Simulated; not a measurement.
**CoGe: a one-atom displacement scan**

This session takes CoGe and sets out to measure how stiffly atom 5 (Ge) is held.

Computed with an electronic-structure code (DFT PBEsol, scalar-relativistic, plane waves, PAW, unless a step's input says otherwise).

1 further run of the same task is left out (set aside as unsound or not needed). Runs told in other sessions of the task aren't counted.

## Step 1: The structure to begin with

It takes space group C2/m (No. 12, monoclinic). The conventional cell has a = 11.519 Å, b = 3.713 Å, c = 4.864 Å, α = 90.00°, β = 99.54°, γ = 90.00°. Co (site symmetry 2/m) has 6 Ge at 2.37 to 2.42 Å and 4 Co at 2.43 to 2.55 Å in its first shell of neighbours. Around Co (site symmetry 2/m) lie 6 Ge at 2.35 to 2.40 Å and 4 Co at 2.43 to 2.55 Å. Co (site symmetry m) is surrounded by 6 Ge at 2.36 to 2.48 Å and 4 Co at 2.55 to 2.66 Å. Ge (site symmetry m) is surrounded by 6 Co at 2.40 to 2.48 Å. Ge (site symmetry m) has 6 Co at 2.35 to 2.37 Å in its first shell of neighbours.

Coordinates:

```
CELL_PARAMETERS angstrom
5.75947 -1.85668 -0.00602
5.75947 1.85668 -0.00602
-0.80134 0.00000 4.79743
ATOMIC_POSITIONS crystal
Co 0.00000 0.00000 0.00000
Co 0.00000 0.00000 0.50000
Co 0.80278 0.80278 0.67299
Co 0.19722 0.19722 0.32701
Ge 0.81663 0.81663 0.18106
Ge 0.18337 0.18337 0.81894
Ge 0.56957 0.56957 0.28143
Ge 0.43043 0.43043 0.71857
```

It goes back to an entry of the Materials Project, which need not be the stable form.

This cell was relaxed beforehand with the same method: volume 12.82 Å³/atom, gap on the mesh none (metal).

## Step 2: The reference cell

The reference gives a free energy of -37388.3127 eV, pressure 0.04 GPa, largest force 0.034 eV/Å and gap on the mesh none (metal). It was computed beforehand with the settings of the runs below.

## Step 3: The scan: a one-atom displacement scan

Atom 5 (Ge) is moved by x along the Cartesian unit vector (0.000, 1.000, 0.000); the cell and all other atoms stay fixed. Forces below are components along that vector, summed over the moved atoms. In a periodic cell its images move with it.

## Step 4: At x = -0.100 Å

The input, input.yaml:

```yaml
crystal:
  lattice:
    - [5.7594729723, -1.8566766999, -0.006022416]
    - [5.7594729723, 1.8566766999, -0.006022416]
    - [-0.8013369218, 0.0, 4.7974275976]
  atoms:
    - { symbol: Co, position: [0.0, 0.0, 0.0] }
    - { symbol: Co, position: [0.0, 0.0, 0.5] }
    - { symbol: Co, position: [0.8027816949, 0.8027816949, 0.6729854778] }
    - { symbol: Co, position: [0.1972183051, 0.1972183051, 0.3270145222] }
    - { symbol: Ge, position: [0.8435618135, 0.7897021405, 0.1810615451] }
    - { symbol: Ge, position: [0.183368023, 0.183368023, 0.8189384549] }
    - { symbol: Ge, position: [0.5695692597, 0.5695692597, 0.2814340427] }
    - { symbol: Ge, position: [0.4304307403, 0.4304307403, 0.7185659573] }
basis:
  ecutwfc: 420
kpoints:
  mp_grid: { grid: [12, 12, 8] }
hamiltonian:
  xc: pbesol
scf:
  occupations: { method: gaussian, width: 0.15 }
output:
  forces: true
  stress: true
  eigenvalues: true
```

Launch:

```bash
> dft run input.yaml --threads 2 --pin off --max-ram 5120MiB --backend cpu --events-out ev --progress --plain --runs-dir out
```

The program printed:

```text
Warning: RAYON_NUM_THREADS=2 ignored (pool sized by the plan → 2); use --threads N
Engine: dft, aarch64-unknown-linux-gnu
Pseudopotentials: kind: paw
Pseudopotential: Co, paw, valence charge 17, recommended cutoff 420 eV (normal), Co.paw
Pseudopotential: Ge, paw, valence charge 14, recommended cutoff 420 eV (normal), Ge.paw
Functional definition: PBEsol
  exchange = pbesol_x
  correlation = pbesol_c
Crystal: 8 atoms, lattice volume = 102.584 Å³
Basis set: ecut = 420 eV, 1997 PW (Γ), exchange–correlation on 90×90×72 points (8 copies of the dense FFT grid, shifted against one another)
Bands: 75, of which v1, the nominal top of the filled ones, is band 62 counted from 1 (61 counted from 0)
Symmetry: 1 space group operations
Space group: P1 (ITA 1), of the structure as read, at distance tolerance 4.7e-5 Å
k-points: 580 of 1152 (time reversal used)
Non-local potential: Co, projectors of the file, l = 0: 3, l = 1: 2, l = 2: 3, l = 3: 1
Non-local potential: Ge, projectors of the file, l = 0: 2, l = 1: 2, l = 2: 3, l = 3: 1
PAW form: soft (Blöchl's): semilocal exchange-correlation on the pseudo side does not see the compensation charge
PAW frozen core: Co, regenerated for the run's functional, and the local potential with it (the file was generated under x = pbe(κ = 0.804, μ = 0.2195149727645171), c = pbe(β = 0.06672455060314922))
PAW frozen core: Ge, regenerated for the run's functional, and the local potential with it (the file was generated under x = pbe(κ = 0.804, μ = 0.2195149727645171), c = pbe(β = 0.06672455060314922))
PAW one-centre angular grid: Co, 590 points (default); XC on 64 Gauss nodes
PAW one-centre angular grid: Ge, 590 points (default); XC on 64 Gauss nodes
Initial density: superposition of atomic densities (neutral atoms: chi_scale 0, normalization atom), corrected by the library's trained network
Initial wavefunctions: pseudopotential atomic-orbital guess
Functional: x = pbesol(κ = 0.804, μ = 0.12345679012345678), c = pbesol(β = 0.046)
SCF iter   1: F=—  HF=-37388.323524 eV  |F-HF|=—  |Δ(HF+E_count)|=         —  Δρ=2.10e-2  dr2=3.23e-1  ethr=1.77e-3  ⟨swp⟩=5.2  Hψ=144796  notcnv=0  defer=449
preconditioner: auto → Kerker (q_TF=auto, 2.816 Å⁻¹)  [metal: Δε(μ)=0.002 eV  Ē_g=16.475 eV  σ=0.150 eV  W_gap=0.01  n_scr=38 (ndim 8)  ℏωp=35.2 eV  f_vac=0.004  D(μ)=3.98/eV (n_scr^D=34)]
SCF iter   2: F=—  HF=-37388.294572 eV  |F-HF|=—  |Δ(HF+E_count)|=   2.90e-2  Δρ=7.50e-3  dr2=5.44e-2  ethr=2.60e-4  ⟨swp⟩=2.0  Hψ=53667  notcnv=0  defer=616
SCF iter   3: F=—  HF=-37388.290242 eV  |F-HF|=—  |Δ(HF+E_count)|=   4.33e-3  Δρ=1.66e-3  dr2=4.78e-3  ethr=4.39e-5  ⟨swp⟩=1.1  Hψ=40730  notcnv=0  defer=616
SCF iter   4: F=—  HF=-37388.289770 eV  |F-HF|=—  |Δ(HF+E_count)|=   4.73e-4  Δρ=4.50e-4  dr2=4.45e-4  ethr=3.85e-6  ⟨swp⟩=2.2  Hψ=67286  notcnv=0  defer=616
SCF iter   5: F=—  HF=-37388.289743 eV  |F-HF|=—  |Δ(HF+E_count)|=   2.64e-5  Δρ=2.78e-4  dr2=8.46e-5  ethr=3.59e-7  ⟨swp⟩=2.2  Hψ=69143  notcnv=0  defer=616
SCF iter   6: F=—  HF=-37388.289753 eV  |F-HF|=—  |Δ(HF+E_count)|=   9.89e-6  Δρ=9.14e-5  dr2=9.39e-6  ethr=6.82e-8  ⟨swp⟩=2.0  Hψ=69727  notcnv=0  defer=616
SCF iter   7: F=—  HF=-37388.289754 eV  |F-HF|=—  |Δ(HF+E_count)|=   8.87e-7  Δρ=4.34e-5  dr2=2.56e-6  ethr=7.57e-9  ⟨swp⟩=2.0  Hψ=75074  notcnv=0  defer=616
SCF iter   8: F=—  HF=-37388.289754 eV  |F-HF|=—  |Δ(HF+E_count)|=   2.24e-7  Δρ=1.82e-5  dr2=3.44e-7  ethr=2.07e-9  ⟨swp⟩=1.7  Hψ=44443  notcnv=0  defer=616
SCF iter   9: F=-37388.289754 eV  HF=-37388.289754 eV  |F-HF|=2.11e-8  |Δ(HF+E_count)|=   2.93e-8  Δρ=4.91e-6  dr2=3.47e-8  ethr=8.06e-11  ⟨swp⟩=8.6  Hψ=162210  notcnv=0
SCF 1 converged in 9 iterations: F = -37388.289754 eV  dr2 = 3.47e-8
SCF converged after 9 iterations
Free energy (F): -37388.289754 eV
Harris-Foulkes:  -37388.289754 eV  (|F-HF|=2.11e-8)
Internal energy: -37388.244501 eV  (E = F + TS)
E sigma→0 (E₀):  -37388.267128 eV
Entropy (-TS):   -0.045253 eV (-5.657 meV/atom)
Fermi energy:    16.087719 eV
--- Per-component energies (eV) ---
  E_band       = -1304.176191
  E_kinetic    = 2284.201619
  E_local      = -20925.211140  (includes V_loc(G=0)·N_el)
  E_nonlocal   = 3519.824885
  E_hartree    = 9065.430545
  E_xc         = -938.570271
  E_vxc        = -1087.448348  (∫ρ·V_xc dr)
  E_paw        = -13860.636900  (= ΣΔE_a)
  E_vpaw       = -3226.402432  (= ΣTr[D̂ρ^β])
  E_aug_tail   = 0.001459  (compensation charges beyond the density's cutoff)
  E_ewald      = -16537.710119
  E_core_change = 4.425422  (= ΣΔE_core)
  E_smearing   = -0.045253  (= −TS)
  E_closure    = 0.000000  (closes the sum)
  Σ components = -37388.289754   (vs F -37388.289754, Δ=0.00e0)
--- Forces (eV/Å), atoms counted from 1 ---
  atom   1  Co    -0.00996650    -0.03725083     0.00466379
  atom   2  Co    -0.00660606    -0.01066114    -0.00567146
  atom   3  Co    -0.00363362    -0.01186957     0.01798041
  atom   4  Co    -0.04530246    -0.16865044     0.00479123
  atom   5  Ge     0.06304202     0.46069463    -0.01018447
  atom   6  Ge    -0.00488606    -0.13936650    -0.01269202
  atom   7  Ge     0.03834572    -0.03332048     0.00989652
  atom   8  Ge    -0.03099363    -0.05957287    -0.00878404
  max |Σ_I F_I| component: 2.81e-6 eV/Å
--- Stress (GPa, compression-positive) ---
        0.235605       0.408429      -0.167239
        0.408430       0.132658       0.042700
       -0.167240       0.042700       0.052037
  P = ⅓ Tr σ = 0.1401 GPa (1.401 kbar)
--- Band table (eV; the first three rows and the last of 580) ---
  k-point 0: bands = ["-78.3394", "-78.2908", "-78.2110", "-78.2027", "-41.9660", "-41.8147", "-41.7857", "-41.7548", "-41.7382", "-41.7291", "-41.7135", "-41.6663", "-41.6623", "-41.6372", "-41.6202", "-41.5898", "-8.4402", "-8.4123", "-8.4071", "-8.3958", "-8.3926", "-8.3700", "-8.3620", "-8.3506", "-8.3487", "-8.3456", "-8.3423", "-8.3371", "-8.3292", "-8.3231", "-8.3175", "-8.3054", "-8.3032", "-8.2905", "-8.2815", "-8.2680", "3.0471", "6.7823", "7.3990", "8.1766", "10.3042", "10.9582", "11.8988", "12.1750", "12.5171", "12.8934", "13.0499", "13.2486", "13.5134", "13.5401", "13.6380", "13.9503", "14.4060", "14.8299", "14.9026", "15.0514", "15.1468", "15.2004", "15.5934", "15.6091", "15.9586", "16.6796", "17.0350", "17.0468", "17.6783", "17.8915", "18.5829", "20.1544", "20.5474", "20.8503", "21.8677", "21.9360", "22.2832", "22.9091", "23.6206"]
  k-point 1: bands = ["-78.3388", "-78.2914", "-78.2110", "-78.2026", "-41.9581", "-41.8162", "-41.7864", "-41.7539", "-41.7382", "-41.7301", "-41.7155", "-41.6703", "-41.6626", "-41.6360", "-41.6200", "-41.5909", "-8.4407", "-8.4103", "-8.4064", "-8.4001", "-8.3908", "-8.3687", "-8.3638", "-8.3524", "-8.3478", "-8.3437", "-8.3418", "-8.3371", "-8.3285", "-8.3227", "-8.3167", "-8.3062", "-8.3032", "-8.2905", "-8.2812", "-8.2677", "3.1478", "6.7491", "7.2818", "7.9745", "10.6361", "10.7450", "11.9396", "12.0731", "12.6627", "12.8423", "13.0351", "13.2655", "13.5208", "13.5704", "13.6941", "13.9310", "14.3357", "14.7883", "14.8718", "14.9547", "15.1447", "15.4115", "15.5199", "15.7591", "15.8763", "16.7241", "17.0186", "17.2930", "17.3616", "18.0103", "19.0656", "20.0023", "20.5582", "20.8818", "21.6951", "21.7900", "21.8616", "22.7891", "23.4207"]
  k-point 2: bands = ["-78.3375", "-78.2928", "-78.2110", "-78.2026", "-41.9360", "-41.8222", "-41.7874", "-41.7515", "-41.7385", "-41.7327", "-41.7217", "-41.6798", "-41.6625", "-41.6334", "-41.6193", "-41.5936", "-8.4407", "-8.4121", "-8.4061", "-8.4011", "-8.3886", "-8.3686", "-8.3638", "-8.3564", "-8.3484", "-8.3440", "-8.3377", "-8.3349", "-8.3268", "-8.3215", "-8.3151", "-8.3082", "-8.3033", "-8.2901", "-8.2807", "-8.2670", "3.4472", "6.2996", "7.0311", "8.1315", "10.1878", "11.0545", "11.9394", "12.0574", "12.7261", "12.8044", "13.1898", "13.3509", "13.4674", "13.5946", "13.7991", "13.8850", "14.2967", "14.5880", "14.8497", "15.0038", "15.1234", "15.4799", "15.5075", "15.6541", "16.0223", "16.8025", "17.2025", "17.2368", "17.7315", "18.5301", "19.4058", "19.9303", "20.0469", "20.8932", "20.9785", "21.4818", "22.0873", "22.5856", "23.5531"]
  k-point 579: bands = ["-78.3354", "-78.2949", "-78.2112", "-78.2024", "-41.8809", "-41.8525", "-41.7860", "-41.7478", "-41.7431", "-41.7363", "-41.7331", "-41.6945", "-41.6630", "-41.6319", "-41.6174", "-41.5930", "-8.4338", "-8.4287", "-8.4100", "-8.3890", "-8.3782", "-8.3754", "-8.3710", "-8.3567", "-8.3484", "-8.3410", "-8.3367", "-8.3340", "-8.3235", "-8.3182", "-8.3158", "-8.3058", "-8.3029", "-8.2899", "-8.2811", "-8.2669", "5.2061", "5.3305", "5.5727", "6.8721", "11.5542", "11.8669", "12.3663", "12.5347", "12.5882", "12.8025", "13.0499", "13.1906", "13.5155", "13.7813", "13.8126", "13.9629", "13.9724", "14.7697", "14.8693", "14.9682", "15.0511", "15.1316", "15.2940", "15.7359", "16.4968", "17.0340", "17.2578", "17.5472", "17.8852", "18.8785", "19.5432", "19.6232", "20.4188", "20.5102", "20.6709", "21.6334", "22.1006", "22.7073", "22.7232"]
```

Wall time 4.4 min (2 threads of Arm Neoverse V1, shared host); peak memory 2.9 GiB.

(Continued in part 2 of 2.)
